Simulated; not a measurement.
**TiWN2: one candidate of a structure search**

Where does this trial cell of TiWN2 go when cell and atoms are let free?

Computed with an electronic-structure code (DFT PBE, scalar-relativistic, plane waves, PAW, unless a step's input says otherwise).

### 1 The structure to begin with

Symmetry: R-3m, No. 166, trigonal system. Conventional cell: a = 3.329 Å, b = 3.329 Å, c = 16.307 Å, α = 90.00°, β = 90.00°, γ = 120.00°. Ti (site symmetry -3m) has 6 N at 2.35 Å as nearest neighbours. W (site symmetry -3m) has 6 N at 2.35 Å as nearest neighbours. Around N (site symmetry 3m) lie 3 Ti at 2.35 Å and 3 W at 2.35 Å.

Coordinates:

```cif
data_structure
_symmetry_space_group_name_H-M 'P 1'
_symmetry_Int_Tables_number 1
_cell_length_a 5.7656
_cell_length_b 5.7656
_cell_length_c 5.7656
_cell_angle_alpha 33.557
_cell_angle_beta 33.557
_cell_angle_gamma 33.557
_cell_volume 52.16
loop_
_atom_site_label
_atom_site_type_symbol
_atom_site_fract_x
_atom_site_fract_y
_atom_site_fract_z
_atom_site_occupancy
Ti1 Ti 0.00000 0.00000 0.00000 1
W1 W 0.50000 0.50000 0.50000 1
N1 N 0.75000 0.75000 0.75000 1
N2 N 0.25000 0.25000 0.25000 1
```

The start is an ordering of an alloy on its end members' structure types: elements ordered on the sites of the TiN type, W/Ti on Ti (R-3m, No. 166).

### 2 The guess as it stands, on a coarse mesh

File input.yaml:

```yaml
crystal:
  lattice:
    - [1.66437098, 0.96092504, 5.43581287]
    - [-1.66437098, 0.96092504, 5.43581287]
    - [0.0, -1.92185007, 5.43581287]
  atoms:
    - { symbol: Ti, position: [0.0, 0.0, 0.0], spin: 1.0 }
    - { symbol: W, position: [0.5, 0.5, 0.5] }
    - { symbol: "N", position: [0.75, 0.75, 0.75] }
    - { symbol: "N", position: [0.25, 0.25, 0.25] }
basis:
  ecutwfc: 420
kpoints:
  mp_grid: { grid: [6, 6, 6] }
hamiltonian:
  xc: pbe
scf:
  occupations: { method: gaussian, width: 0.1 }
  lower_state_search: "off"
output:
  forces: true
  stress: true
  eigenvalues: true
  populations: true
magnetization:
  spin_polarized: true
```

Launch:

```console
$ dft run input.yaml --threads 1 --pin off --max-ram 2560MiB --backend cpu --events-out ev --progress --plain --runs-dir out
```

What it wrote (excerpt; [...] marks lines left out):

```text
Warning: RAYON_NUM_THREADS=1 ignored (pool sized by the plan → 1); use --threads N
[...]
Pseudopotentials: kind: paw
Pseudopotential: Ti, paw, valence charge 12, recommended cutoff 420 eV (normal), Ti.paw
Pseudopotential: W, paw, valence charge 14, recommended cutoff 420 eV (normal), W.paw
Pseudopotential: N, paw, valence charge 5, recommended cutoff 420 eV (normal), N.paw
Functional definition: PBE
[...]
Crystal: 4 atoms, lattice volume = 52.162 Å³
Basis set: ecut = 420 eV, 1033 PW (Γ), FFT grids on a1−a3, a2−a3, a3, exchange–correlation on 48×48×80 points (8 copies of the dense FFT grid, shifted against one another)
Bands: 23, of which v1, the nominal top of the filled ones, is band 18 counted from 1 (17 counted from 0)
Symmetry: 12 space group operations
Space group: R-3m (ITA 166), of the structure as read, at distance tolerance 3.7e-5 Å
[...]
WARN: the starting moments were not kept: the SCF closed with an absolute magnetisation of 1.4e-5 μB, where they sum to 1 μB in size (1 site). That is at most 0.1 of that sum. Measured as dr2_m measures the in/out step, that magnetisation stands 4.2e-11 eV from none, at or under the [...]
Free energy (F): -13653.264394 eV
[...]
E sigma→0 (E₀):  -13653.255204 eV
Entropy (-TS):   -0.018380 eV (-4.595 meV/atom)
Fermi energy:    14.535844 eV
[...]
--- Forces (eV/Å), atoms counted from 1 ---
  atom   1  Ti    -0.00000000     0.00000000     0.00000000
  atom   2  W     -0.00000000     0.00000000     0.00000000
  atom   3  N     -0.00000000     0.00000000     0.29465534
  atom   4  N      0.00000000    -0.00000000    -0.29465534
[...]
--- Stress (GPa, compression-positive) ---
      -47.505770       0.000000       0.000000
        0.000000     -47.505770       0.000000
        0.000000       0.000000     -46.619074
  P = ⅓ Tr σ = -47.2102 GPa (-472.102 kbar)
--- Band table (eV; the first three rows and the last of 64) ---
[... band rows left out ...]
[...]
--- Löwdin populations: 4 sites ---
  site symbol       q [e]    m [muB]
     0     Ti     11.0551     0.0000
     1      W     13.0673    -0.0000
     2      N      5.8562    -0.0000
     3      N      5.8562    -0.0000
  spilling = 0.004592 (of n_electrons = 36.000000)
```

It took 5.3 s on 1 thread of Intel Xeon 6975P-C (Granite Rapids), shared host; peak memory 0.41 GiB.

Per atom:

```tsv
atom	Löwdin electrons
Ti1	11.05
W2	13.07
N3	5.86
N4	5.86
```

The Löwdin counts miss 0.17 of the 36 electrons, which the atomic orbitals do not span, so they are no charges.

The probe gives pressure -47.2 GPa, largest force 0.29 eV/Å, gap on this mesh none (metal). A guess like this is first relaxed loosely on the coarse mesh.

(Continued in part 2 of 4.)
